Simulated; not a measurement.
# SrNbB2: a trial structure relaxed

The task: take a trial cell of SrNbB2 to zero force and stress.

Method: DFT PBE, scalar-relativistic, plane waves, PAW.

3 further runs of the same task are left out: 2 that didn't finish, 1 set aside as unsound or not needed.

## 1. The structure to begin with

Symmetry: P-4m2, No. 115, tetragonal system. Conventional cell: a = 3.713 Å, b = 3.713 Å, c = 5.321 Å, α = 90.00°, β = 90.00°, γ = 90.00°. Sr (site symmetry -4m2) has 4 B at 2.30 Å as nearest neighbours. Around Nb (site symmetry -4m2) lie 4 B at 2.26 Å. B (site symmetry 2mm) is surrounded by 2 Nb at 2.26 Å and 2 Sr at 2.30 Å.

As a file:

```
CELL_PARAMETERS angstrom
3.71314 0.00000 0.00000
0.00000 3.71314 0.00000
0.00000 0.00000 5.32135
ATOMIC_POSITIONS crystal
Sr 0.50000 0.50000 0.50000
Nb 0.00000 0.00000 0.00000
B 0.00000 0.50000 0.24329
B 0.50000 0.00000 0.75671
```

A structure generator made this guess: species swapped into a database cell of InAgTe2 (P-4m2, No. 115), with Sr on the In sites, Nb on the Ag sites and B on the Te sites. Its size is a rough estimate.

## 2. The guess as it stands, on a coarse mesh

input.yaml

```yaml
crystal:
  lattice:
    - [3.71314205, 0.0, 0.0]
    - [0.0, 3.71314205, 0.0]
    - [0.0, 0.0, 5.32135209]
  atoms:
    - { symbol: Sr, position: [0.5, 0.5, 0.5] }
    - { symbol: Nb, position: [0.0, 0.0, 0.0] }
    - { symbol: B, position: [0.0, 0.5, 0.24328816] }
    - { symbol: B, position: [0.5, 0.0, 0.75671184] }
basis:
  ecutwfc: 420
kpoints:
  mp_grid: { grid: [6, 6, 4] }
hamiltonian:
  xc: pbe
scf:
  occupations: { method: gaussian, width: 0.1 }
  lower_state_search: "off"
output:
  forces: true
  stress: true
  eigenvalues: true
```

Started as:

```
dft run input.yaml --threads 1 --pin off --max-ram 2560MiB --backend cpu --events-out ev --progress --plain --runs-dir out
```

Log (excerpt; [...] marks lines left out):

```text
Warning: RAYON_NUM_THREADS=1 ignored (pool sized by the plan → 1); use --threads N
[...]
Pseudopotentials: kind: paw
Pseudopotential: Sr, paw, valence charge 10, recommended cutoff 420 eV (normal), Sr.paw
Pseudopotential: Nb, paw, valence charge 13, recommended cutoff 420 eV (normal), Nb.paw
Pseudopotential: B, paw, valence charge 3, recommended cutoff 420 eV (normal), B.paw
Functional definition: PBE
[...]
Crystal: 4 atoms, lattice volume = 73.368 Å³
Basis set: ecut = 420 eV, 1449 PW (Γ), exchange–correlation on 50×50×72 points (8 copies of the dense FFT grid, shifted against one another)
Bands: 19, of which v1, the nominal top of the filled ones, is band 15 counted from 1 (14 counted from 0)
Symmetry: 8 space group operations
[...]
Entropy (-TS):   -0.014574 eV (-3.643 meV/atom)
Fermi energy:    8.929418 eV
[...]
--- Forces (eV/Å), atoms counted from 1 ---
  atom   1  Sr     0.00000000     0.00000000     0.00000000
  atom   2  Nb    -0.00000000     0.00000000     0.00000000
  atom   3  B      0.00000000     0.00000000    -4.05772573
  atom   4  B      0.00000000     0.00000000     4.05772573
[...]
--- Stress (GPa, compression-positive) ---
       10.402110       0.000000       0.000000
        0.000000      10.402110       0.000000
        0.000000       0.000000       9.713100
  P = ⅓ Tr σ = 10.1724 GPa (101.724 kbar)
--- Band table (eV; the first three rows and the last of 30) ---
  k-point 0: bands = ["-45.3842", "-24.7252", "-21.4572", "-21.4392", "-21.4392", "-7.2403", "-6.8269", "-6.8269", "1.8832", "4.3335", "6.2784", "7.5931", "7.5931", "7.8480", "10.5502", "10.5502", "10.5542", "10.9635", "11.8113"]
[...]
```

Run time: 3.5 s. Hardware: 1 thread of Arm Neoverse V2, shared host; peak memory 0.34 GiB.

From the probe: pressure 10.2 GPa, largest force 4.06 eV/Å, gap on this mesh none (metal). A guess like this is first relaxed loosely on the coarse mesh.

## 3. Coarse relaxation

input.yaml, as its differences from that of step 2:

```diff
@@ -23 +23,6 @@
   eigenvalues: true
+relax:
+  adjacent_minimum: "off"
+  f_tol: 0.04
+  max_steps: 70
+  cell: { stress_tol: 0.4 }
```

Started as:

```
dft run input.yaml --threads 1 --pin off --max-ram 2560MiB --backend cpu --events-out ev --progress --plain --runs-dir out
```

Log:

```text
Warning: RAYON_NUM_THREADS=1 ignored (pool sized by the plan → 1); use --threads N
Engine: dft, aarch64-unknown-linux-gnu
[... 5 set-up lines as earlier in the session ...]
  parameter kappa = 0.804
  parameter beta = 0.06672455060314922
  exchange = pbe_x(kappa = kappa, mu = beta*pi^2/3)
  correlation = pbe_c(beta = beta)
Crystal: 4 atoms, lattice volume = 73.368 Å³
Basis set: ecut = 420 eV, 1449 PW (Γ), exchange–correlation on 50×50×72 points (8 copies of the dense FFT grid, shifted against one another)
Bands: 19, of which v1, the nominal top of the filled ones, is band 15 counted from 1 (14 counted from 0)
[... 1 set-up line as earlier in the session ...]
Space group: P-4m2 (ITA 115), of the structure as read, at distance tolerance 4.2e-5 Å
k-points: 30 of 144 (time reversal used)
Non-local potential: Sr, projectors of the file, l = 0: 3, l = 1: 2, l = 2: 2
Non-local potential: Nb, projectors of the file, l = 0: 3, l = 1: 2, l = 2: 2, l = 3: 1
Non-local potential: B, projectors of the file, l = 0: 2, l = 1: 2, l = 2: 1
PAW form: soft (Blöchl's): semilocal exchange-correlation on the pseudo side does not see the compensation charge
PAW one-centre angular grid: Sr, 110 points (default); XC on 64 Gauss nodes
PAW one-centre angular grid: Nb, 590 points (default); XC on 64 Gauss nodes
PAW one-centre angular grid: B, 110 points (default); XC on 64 Gauss nodes
Initial density: superposition of atomic densities (neutral atoms: chi_scale 0, normalization atom), corrected by the library's trained network
Initial wavefunctions: pseudopotential atomic-orbital guess
Functional: x = pbe(κ = 0.804, μ = 0.2195149727645171), c = pbe(β = 0.06672455060314922)
SCF iter   1: F=—  HF=-8402.631098 eV  |F-HF|=—  |Δ(HF+E_count)|=         —  Δρ=5.28e-3  dr2=2.05e-2  ethr=1.77e-3  ⟨swp⟩=6.7  Hψ=3573  notcnv=0
preconditioner: auto → Kerker (q_TF=auto, 2.337 Å⁻¹)  [metal: Δε(μ)=0.025 eV  Ē_g=8.628 eV  σ=0.100 eV  W_gap=0.14  n_scr=14 (ndim 8)  ℏωp=18.9 eV  f_vac=0.000  D(μ)=2.92/eV (n_scr^D=28)]
SCF iter   2: F=—  HF=-8402.629286 eV  |F-HF|=—  |Δ(HF+E_count)|=   1.81e-3  Δρ=2.90e-3  dr2=4.69e-3  ethr=7.07e-5  ⟨swp⟩=1.2  Hψ=817  notcnv=0
SCF iter   3: F=—  HF=-8402.628968 eV  |F-HF|=—  |Δ(HF+E_count)|=   3.18e-4  Δρ=1.18e-3  dr2=1.87e-3  ethr=1.62e-5  ⟨swp⟩=2.0  Hψ=720  notcnv=0
SCF iter   4: F=—  HF=-8402.628835 eV  |F-HF|=—  |Δ(HF+E_count)|=   1.34e-4  Δρ=2.91e-4  dr2=7.51e-5  ethr=6.45e-6  ⟨swp⟩=2.2  Hψ=668  notcnv=0
SCF iter   5: F=—  HF=-8402.628893 eV  |F-HF|=—  |Δ(HF+E_count)|=   5.85e-5  Δρ=8.87e-5  dr2=8.66e-6  ethr=2.59e-7  ⟨swp⟩=2.3  Hψ=734  notcnv=0
SCF iter   6: F=—  HF=-8402.628896 eV  |F-HF|=—  |Δ(HF+E_count)|=   2.42e-6  Δρ=2.19e-5  dr2=6.01e-7  ethr=2.98e-8  ⟨swp⟩=2.3  Hψ=715  notcnv=0
SCF iter   7: F=-8402.628896 eV  HF=-8402.628896 eV  |F-HF|=4.47e-9  |Δ(HF+E_count)|=   1.38e-7  Δρ=5.69e-6  dr2=3.03e-8  ethr=3.45e-10  ⟨swp⟩=7.2  Hψ=2951  notcnv=0
SCF 1 converged in 7 iterations: F = -8402.628896 eV  dr2 = 3.03e-8
relax step   1: F+E_penalty+E_count = -8402.62889566 eV  Δ(F+E_penalty+E_count) = +0.000e0 eV  max|allowed force component| = 4.058e0 eV/Å  Δτ_max = 0.0000 Å  P = +10.172 GPa  Ω = 73.368 Å³  (7 SCF iters, dr2 threshold 1.00e-7 eV, accepted)
Crystal: 4 atoms, lattice volume = 77.109 Å³
Basis set: ecut = 420 eV, 1483 PW (Γ), exchange–correlation on 50×50×72 points (8 copies of the dense FFT grid, shifted against one another)
Initial density: handed on by an earlier stage of this run
Initial wavefunctions: those handed on with the density
SCF iter   1: F=—  HF=-8404.487456 eV  |F-HF|=—  |Δ(HF+E_count)|=         —  Δρ=2.89e-2  dr2=2.29e0  ethr=3.10e-3  ⟨swp⟩=6.6  Hψ=2885  notcnv=0
preconditioner: auto → Kerker (q_TF=auto, 2.318 Å⁻¹)  [metal: Δε(μ)=0.079 eV  Ē_g=8.738 eV  σ=0.100 eV  W_gap=0.41  n_scr=14 (ndim 8)  ℏωp=18.4 eV  f_vac=0.000  D(μ)=1.93/eV (n_scr^D=14)]
SCF iter   2: F=—  HF=-8404.183745 eV  |F-HF|=—  |Δ(HF+E_count)|=   3.04e-1  Δρ=1.04e-2  dr2=2.20e-1  ethr=3.10e-3  ⟨swp⟩=2.3  Hψ=965  notcnv=0  defer=7
SCF iter   3: F=—  HF=-8404.144923 eV  |F-HF|=—  |Δ(HF+E_count)|=   3.88e-2  Δρ=5.27e-3  dr2=8.50e-2  ethr=7.58e-4  ⟨swp⟩=2.1  Hψ=694  notcnv=0  defer=8
SCF iter   4: F=—  HF=-8404.125558 eV  |F-HF|=—  |Δ(HF+E_count)|=   1.94e-2  Δρ=1.55e-3  dr2=3.65e-3  ethr=2.93e-4  ⟨swp⟩=2.1  Hψ=736  notcnv=0  defer=8
SCF iter   5: F=—  HF=-8404.125070 eV  |F-HF|=—  |Δ(HF+E_count)|=   4.88e-4  Δρ=3.59e-4  dr2=2.23e-4  ethr=1.26e-5  ⟨swp⟩=2.3  Hψ=771  notcnv=0  defer=8
SCF iter   6: F=—  HF=-8404.125123 eV  |F-HF|=—  |Δ(HF+E_count)|=   5.36e-5  Δρ=1.20e-4  dr2=1.46e-5  ethr=7.70e-7  ⟨swp⟩=2.2  Hψ=796  notcnv=0  defer=8
SCF iter   7: F=—  HF=-8404.125130 eV  |F-HF|=—  |Δ(HF+E_count)|=   7.27e-6  Δρ=2.79e-5  dr2=9.37e-7  ethr=5.03e-8  ⟨swp⟩=2.0  Hψ=779  notcnv=0  defer=8
SCF iter   8: F=-8404.125131 eV  HF=-8404.125131 eV  |F-HF|=1.38e-8  |Δ(HF+E_count)|=   3.31e-7  Δρ=7.54e-6  dr2=6.01e-8  ethr=1.38e-9  ⟨swp⟩=8.2  Hψ=2886  notcnv=0
SCF 2 converged in 8 iterations: F = -8404.125131 eV  dr2 = 6.01e-8
relax step   2: F+E_penalty+E_count = -8404.12513080 eV  Δ(F+E_penalty+E_count) = -1.496e0 eV  max|allowed force component| = 2.401e0 eV/Å  Δτ_max = 0.1956 Å  P = +7.397 GPa  Ω = 77.109 Å³  energy of the carried Pulay correction = -1.308e-3 eV  (8 SCF iters, dr2 threshold 4.00e-7 eV, accepted)
Crystal: 4 atoms, lattice volume = 82.549 Å³
Basis set: ecut = 420 eV, 1635 PW (Γ), exchange–correlation on 50×50×72 points (8 copies of the dense FFT grid, shifted against one another)
SCF iter   1: F=—  HF=-8405.150255 eV  |F-HF|=—  |Δ(HF+E_count)|=         —  Δρ=2.46e-2  dr2=1.59e0  ethr=3.10e-3  ⟨swp⟩=6.7  Hψ=3173  notcnv=0
preconditioner: auto → Kerker (q_TF=auto, 2.292 Å⁻¹)  [metal: Δε(μ)=0.097 eV  Ē_g=8.970 eV  σ=0.100 eV  W_gap=0.45  n_scr=16 (ndim 8)  ℏωp=17.8 eV  f_vac=0.000  D(μ)=2.89/eV (n_scr^D=20)]
SCF iter   2: F=—  HF=-8404.913202 eV  |F-HF|=—  |Δ(HF+E_count)|=   2.37e-1  Δρ=8.48e-3  dr2=1.66e-1  ethr=3.10e-3  ⟨swp⟩=2.1  Hψ=945  notcnv=0  defer=3
SCF iter   3: F=—  HF=-8404.884818 eV  |F-HF|=—  |Δ(HF+E_count)|=   2.84e-2  Δρ=4.03e-3  dr2=5.01e-2  ethr=5.73e-4  ⟨swp⟩=1.3  Hψ=579  notcnv=0  defer=4
SCF iter   4: F=—  HF=-8404.874015 eV  |F-HF|=—  |Δ(HF+E_count)|=   1.08e-2  Δρ=1.18e-3  dr2=2.52e-3  ethr=1.73e-4  ⟨swp⟩=2.2  Hψ=720  notcnv=0  defer=4
SCF iter   5: F=—  HF=-8404.873583 eV  |F-HF|=—  |Δ(HF+E_count)|=   4.32e-4  Δρ=3.76e-4  dr2=2.29e-4  ethr=8.69e-6  ⟨swp⟩=2.2  Hψ=777  notcnv=0  defer=4
SCF iter   6: F=—  HF=-8404.873597 eV  |F-HF|=—  |Δ(HF+E_count)|=   1.41e-5  Δρ=9.48e-5  dr2=9.41e-6  ethr=7.90e-7  ⟨swp⟩=2.1  Hψ=765  notcnv=0  defer=4
SCF iter   7: F=—  HF=-8404.873603 eV  |F-HF|=—  |Δ(HF+E_count)|=   6.14e-6  Δρ=2.42e-5  dr2=8.17e-7  ethr=3.24e-8  ⟨swp⟩=2.1  Hψ=818  notcnv=0  defer=4
SCF iter   8: F=-8404.873603 eV  HF=-8404.873603 eV  |F-HF|=2.60e-9  |Δ(HF+E_count)|=   2.75e-7  Δρ=7.09e-6  dr2=7.47e-8  ethr=1.38e-9  ⟨swp⟩=7.5  Hψ=2946  notcnv=0
SCF 3 converged in 8 iterations: F = -8404.873603 eV  dr2 = 7.47e-8
relax step   3: F+E_penalty+E_count = -8404.87360307 eV  Δ(F+E_penalty+E_count) = -7.485e-1 eV  max|allowed force component| = 4.265e-1 eV/Å  Δτ_max = 0.1950 Å  P = +4.330 GPa  Ω = 82.549 Å³  energy of the carried Pulay correction = -3.098e-3 eV  (8 SCF iters, dr2 threshold 4.00e-7 eV, accepted)
[... from here on, the SCF cycles and remarks between the steps are left out ...]
relax step   4: F+E_penalty+E_count = -8405.00446830 eV  Δ(F+E_penalty+E_count) = -1.309e-1 eV  max|allowed force component| = 3.581e-1 eV/Å  Δτ_max = 0.0586 Å  P = -0.725 GPa  Ω = 89.003 Å³  energy of the carried Pulay correction = -5.068e-3 eV  (7 SCF iters, dr2 threshold 4.00e-7 eV, accepted)
relax step   5: F+E_penalty+E_count = -8405.10300141 eV  Δ(F+E_penalty+E_count) = -9.853e-2 eV  max|allowed force component| = 4.183e-1 eV/Å  Δτ_max = 0.0595 Å  P = -1.188 GPa  Ω = 88.950 Å³  energy of the carried Pulay correction = -5.052e-3 eV  (7 SCF iters, dr2 threshold 4.00e-7 eV, accepted)
relax step   6: F+E_penalty+E_count = -8405.24075673 eV  Δ(F+E_penalty+E_count) = -1.378e-1 eV  max|allowed force component| = 1.473e-1 eV/Å  Δτ_max = 0.0867 Å  P = -1.177 GPa  Ω = 87.783 Å³  energy of the carried Pulay correction = -4.707e-3 eV  (7 SCF iters, dr2 threshold 4.00e-7 eV, accepted)
relax step   7: F+E_penalty+E_count = -8405.35162863 eV  Δ(F+E_penalty+E_count) = -1.109e-1 eV  max|allowed force component| = 1.006e-1 eV/Å  Δτ_max = 0.0505 Å  P = -0.645 GPa  Ω = 85.240 Å³  energy of the carried Pulay correction = -3.939e-3 eV  (7 SCF iters, dr2 threshold 4.00e-7 eV, accepted)
relax step   8: F+E_penalty+E_count = -8405.45267908 eV  Δ(F+E_penalty+E_count) = -1.011e-1 eV  max|allowed force component| = 9.961e-2 eV/Å  Δτ_max = 0.0469 Å  P = -0.220 GPa  Ω = 82.559 Å³  energy of the carried Pulay correction = -3.101e-3 eV  (6 SCF iters, dr2 threshold 4.00e-7 eV, accepted)
relax step   9: F+E_penalty+E_count = -8405.53793232 eV  Δ(F+E_penalty+E_count) = -8.525e-2 eV  max|allowed force component| = 2.505e-1 eV/Å  Δτ_max = 0.0635 Å  P = -0.265 GPa  Ω = 80.145 Å³  energy of the carried Pulay correction = -2.323e-3 eV  (6 SCF iters, dr2 threshold 4.00e-7 eV, accepted)
relax step  10: F+E_penalty+E_count = -8405.61082414 eV  Δ(F+E_penalty+E_count) = -7.289e-2 eV  max|allowed force component| = 2.831e-1 eV/Å  Δτ_max = 0.1112 Å  P = +0.476 GPa  Ω = 76.984 Å³  energy of the carried Pulay correction = -1.265e-3 eV  (6 SCF iters, dr2 threshold 4.00e-7 eV, accepted)
relax step  11: F+E_penalty+E_count = -8405.48172863 eV  Δ(F+E_penalty+E_count) = +1.291e-1 eV  max|allowed force component| = 3.087e-2 eV/Å  Δτ_max = 0.1863 Å  P = -5.944 GPa  Ω = 81.004 Å³  energy of the carried Pulay correction = -2.603e-3 eV  (6 SCF iters, dr2 threshold 4.00e-7 eV, rejected (line search))
relax step  12: F+E_penalty+E_count = -8405.64687211 eV  Δ(F+E_penalty+E_count) = -3.605e-2 eV  max|allowed force component| = 1.760e-1 eV/Å  Δτ_max = 0.0956 Å  P = +0.097 GPa  Ω = 77.161 Å³  energy of the carried Pulay correction = -1.326e-3 eV  (8 SCF iters, accepted)
relax step  13: F+E_penalty+E_count = -8405.65866609 eV  Δ(F+E_penalty+E_count) = -1.179e-2 eV  max|allowed force component| = 3.481e-2 eV/Å  Δτ_max = 0.0979 Å  P = -0.253 GPa  Ω = 78.038 Å³  energy of the carried Pulay correction = -1.623e-3 eV  (6 SCF iters, dr2 threshold 4.00e-7 eV, accepted)
relax step  14: F+E_penalty+E_count = -8405.65960546 eV  Δ(F+E_penalty+E_count) = -9.394e-4 eV  max|allowed force component| = 4.388e-3 eV/Å  Δτ_max = 0.0158 Å  P = -0.101 GPa  Ω = 78.078 Å³  energy of the carried Pulay correction = -1.636e-3 eV  (5 SCF iters, dr2 threshold 4.00e-7 eV, accepted)
relax step  15: F+E_penalty+E_count = -8405.69668161 eV  Δ(F+E_penalty+E_count) = -3.708e-2 eV  max|allowed force component| = 6.159e-3 eV/Å  Δτ_max = 0.0000 Å  P = +0.374 GPa  Ω = 78.078 Å³  stress off target by 5.80e-1 GPa  SCF on the basis re-selected at this cell (its energy is not comparable with the rows above)  (6 SCF iters)
relax step  16: F+E_penalty+E_count = -8405.69749069 eV  Δ(F+E_penalty+E_count) = -8.091e-4 eV  max|allowed force component| = 4.166e-3 eV/Å  Δτ_max = 0.0032 Å  P = -0.090 GPa  Ω = 78.355 Å³  energy of the carried Pulay correction = -8.562e-5 eV  (5 SCF iters, dr2 threshold 4.00e-7 eV, accepted)
iter 1 solved again at ethr=2.59e-6 eV; its pass at ethr=3.10e-3 eV (dr2=7.51e-4 eV) is discarded
SCF iter   1: F=—  HF=-8405.697552 eV  |F-HF|=—  |Δ(HF+E_count)|=         —  Δρ=1.29e-5  dr2=6.26e-8  ethr=2.59e-6  ⟨swp⟩=3.2  Hψ=4969  notcnv=0
eigensolver tolerance schedule: the retry pair's looser diagonalisation over-reported the residual by 11994.24 of it (diagonalisation noise at an unbounded share of the residual, at the tolerance the schedule requests for it); recorded, not acted on — ethr = c·dr2/N_el stays at c = 1.0e-1
preconditioner: auto → Kerker (q_TF=auto, 2.312 Å⁻¹)  [metal: Δε(μ)=0.025 eV  Ē_g=8.915 eV  σ=0.100 eV  W_gap=0.14  n_scr=18 (ndim 8)  ℏωp=18.3 eV  f_vac=0.000  D(μ)=2.99/eV (n_scr^D=26)]
SCF iter   2: F=—  HF=-8405.697566 eV  |F-HF|=—  |Δ(HF+E_count)|=   1.44e-5  Δρ=7.07e-6  dr2=2.42e-8  ethr=2.16e-10  ⟨swp⟩=3.7  Hψ=1440  notcnv=0
SCF iter   3: F=—  HF=-8405.697566 eV  |F-HF|=—  |Δ(HF+E_count)|=   9.19e-8  Δρ=3.70e-6  dr2=8.11e-9  ethr=8.35e-11  ⟨swp⟩=1.9  Hψ=667  notcnv=0
SCF iter   4: F=-8405.697566 eV  HF=-8405.697566 eV  |F-HF|=3.34e-9  |Δ(HF+E_count)|=   2.39e-8  Δρ=1.49e-6  dr2=1.42e-9  ethr=8.83e-12  ⟨swp⟩=4.8  Hψ=2742  notcnv=0
SCF 17 converged in 4 iterations: F = -8405.697566 eV  dr2 = 1.42e-9
relax step  17: F+E_penalty+E_count = -8405.69756618 eV  Δ(F+E_penalty+E_count) = -7.549e-5 eV  max|allowed force component| = 4.182e-3 eV/Å  Δτ_max = 0.0000 Å  P = -0.091 GPa  Ω = 78.355 Å³  stress off target by 1.52e-1 GPa  SCF on the basis re-selected at this cell (its energy is not comparable with the rows above)  (4 SCF iters)
basis re-selected at this cell: Δ(F+E_penalty+E_count) = -7.549e-5 eV, ΔP = -0.001 GPa vs the last step (what re-selecting the basis moved, of the pressure what is left beyond the Pulay correction that the steps carried, after the strain that the cell walked since its last selection, with what the two solves' SCF thresholds leave and, on support functions, any second-order correction that the steps lacked; it is no measure of the basis error at this ecutwfc). This SCF's stress stands 1.52e-1 GPa from its target on what of the cell is left free (relax.cell.stress_tol is 4.00e-1 GPa) and its largest allowed force component is 4.18e-3 eV/Å (relax.f_tol is 4.00e-2 eV/Å): within both
SCF converged after 4 iterations
Free energy (F): -8405.697566 eV
Harris-Foulkes:  -8405.697566 eV  (|F-HF|=3.34e-9)
Internal energy: -8405.682637 eV  (E = F + TS)
E sigma→0 (E₀):  -8405.690102 eV
Entropy (-TS):   -0.014929 eV (-3.732 meV/atom)
Fermi energy:    8.407669 eV
--- Per-component energies (eV) ---
  E_band       = -246.652826
  E_kinetic    = 723.993521
  E_local      = -1777.812501  (includes V_loc(G=0)·N_el)
  E_nonlocal   = 349.634943
  E_hartree    = 527.953732
  E_xc         = -408.323099
  E_vxc        = -444.854134  (∫ρ·V_xc dr)
  E_paw        = -5925.122911  (= ΣΔE_a)
  E_vpaw       = -153.522350  (= ΣTr[D̂ρ^β])
  E_aug_tail   = 0.000003  (compensation charges beyond the density's cutoff)
  E_ewald      = -1896.006324
  E_smearing   = -0.014929  (= −TS)
  E_closure    = 0.000000  (closes the sum)
  Σ components = -8405.697566   (vs F -8405.697566, Δ=0.00e0)
--- Forces (eV/Å), atoms counted from 1 ---
  atom   1  Sr    -0.00000000     0.00000000     0.00000000
  atom   2  Nb    -0.00000000     0.00000000     0.00000000
  atom   3  B      0.00000000    -0.00000000     0.00418188
  atom   4  B      0.00000000    -0.00000000    -0.00418188
  max |Σ_I F_I| component: 6.07e-17 eV/Å
--- Stress (GPa, compression-positive) ---
       -0.060333       0.000000       0.000000
        0.000000      -0.060333       0.000000
        0.000000       0.000000      -0.152474
  P = ⅓ Tr σ = -0.0910 GPa (-0.910 kbar)
--- Band table (eV; the first three rows and the last of 30) ---
  k-point 0: bands = ["-45.8987", "-25.5258", "-22.1122", "-22.0004", "-22.0004", "-7.5921", "-7.5921", "-7.5529", "0.7970", "2.8538", "7.2650", "8.4545", "8.4545", "9.0136", "9.1719", "9.2391", "9.2391", "10.9839", "12.1014"]
  k-point 1: bands = ["-45.8983", "-25.5209", "-22.1225", "-21.9994", "-21.9994", "-7.6846", "-7.5784", "-7.5784", "1.2414", "3.0157", "6.6864", "8.0894", "8.0894", "8.9520", "8.9761", "8.9761", "9.1420", "10.0398", "12.0878"]
  k-point 2: bands = ["-45.8979", "-25.5159", "-22.1327", "-21.9983", "-21.9983", "-7.8101", "-7.5646", "-7.5646", "1.7830", "3.1918", "5.9305", "7.7593", "7.7593", "8.2436", "8.7655", "8.7655", "9.2834", "10.7428", "12.0930"]
  k-point 29: bands = ["-45.8981", "-25.5070", "-22.1309", "-22.0015", "-22.0015", "-7.7524", "-7.6722", "-7.6722", "3.7202", "3.7202", "5.7783", "5.8863", "6.1937", "6.7681", "6.7681", "9.5464", "11.0433", "12.3228", "13.2050"]
--- Relaxed structure (15 steps of the walk, 14 accepted, 2 SCFs on fresh bases) ---
  F+E_penalty+E_count = -8405.69756618 eV   max|allowed force component| = 4.182e-3 eV/Å   (the final SCF, on the basis selected at the relaxed cell)
  cell:  # Å, volume = 78.3552 Å³
    - [4.380038084456191, -1.1103511972459647e-33, -2.801501482282126e-32]
    - [-1.1103511972459647e-33, 4.380038084456191, 0.0]
    - [-4.014868154015301e-32, 0.0, 4.084249154653784]
  atoms:
    - { symbol: Sr, position: [0.5, 0.5, 0.5] }
    - { symbol: Nb, position: [2.5690834412847276e-33, -1.355649873988345e-82, -1.6299649474771053e-18] }
    - { symbol: B, position: [3.645343002807163e-33, 0.5, 0.047514585089827185] }
    - { symbol: B, position: [0.5, -2.1382117680737563e-50, 0.9524854149101726] }
```

It took 71 s on 1 thread of Arm Neoverse V2, shared host; peak memory 0.37 GiB.

Step by step:

| step | E - E(step 1) (eV/cell) | largest force component (eV/Å) | pressure (GPa) | volume (Å³) |
| --- | --- | --- | --- | --- |
| 1 | 0.0000 | 4.0577 | 10.17 | 73.37 |
| 2 | -1.4962 | 2.4009 | 7.40 | 77.11 |
| 3 | -2.2447 | 0.4265 | 4.33 | 82.55 |
| 4 | -2.3756 | 0.3581 | -0.72 | 89.00 |
| 5 | -2.4741 | 0.4183 | -1.19 | 88.95 |
| 6 | -2.6119 | 0.1473 | -1.18 | 87.78 |
| 7 | -2.7227 | 0.1006 | -0.64 | 85.24 |
| 8 | -2.8238 | 0.0996 | -0.22 | 82.56 |
| 9 | -2.9090 | 0.2505 | -0.27 | 80.15 |
| 10 | -2.9819 | 0.2831 | 0.48 | 76.98 |
| 11 | -2.8528 | 0.0309 | -5.94 | 81.00 |
| 12 | -3.0180 | 0.1760 | 0.10 | 77.16 |
| 13 | -3.0298 | 0.0348 | -0.25 | 78.04 |
| 14 | -3.0307 | 0.0044 | -0.10 | 78.08 |
| 15 | -3.0678 | 0.0062 | 0.37 | 78.08 |
| 16 | -3.0686 | 0.0042 | -0.09 | 78.36 |
| 17 | -3.0687 | 0.0042 | -0.09 | 78.36 |

Step 1 is the start. Steps 15, 17 each repeat the geometry before them on a plane-wave basis chosen anew, so the energy can jump there without any move. Step 11 was tried and not accepted.

|  | before | after | change |
| --- | --- | --- | --- |
| a (Å) | 3.713 | 4.380 | +18.0 % |
| b (Å) | 3.713 | 4.380 | +18.0 % |
| c (Å) | 5.321 | 4.084 | -23.2 % |
| volume (Å³/atom) | 18.34 | 19.59 | +6.8 % |
| shortest distance (Å) | 2.263 | 2.199 | -2.9 % |
| space group (0.01 Å) | P-4m2 | P-4m2 | same |

Forces and stress were held to the start's 8 operations: a distortion of lower symmetry was not tested.

(Continued in part 2 of 2.)
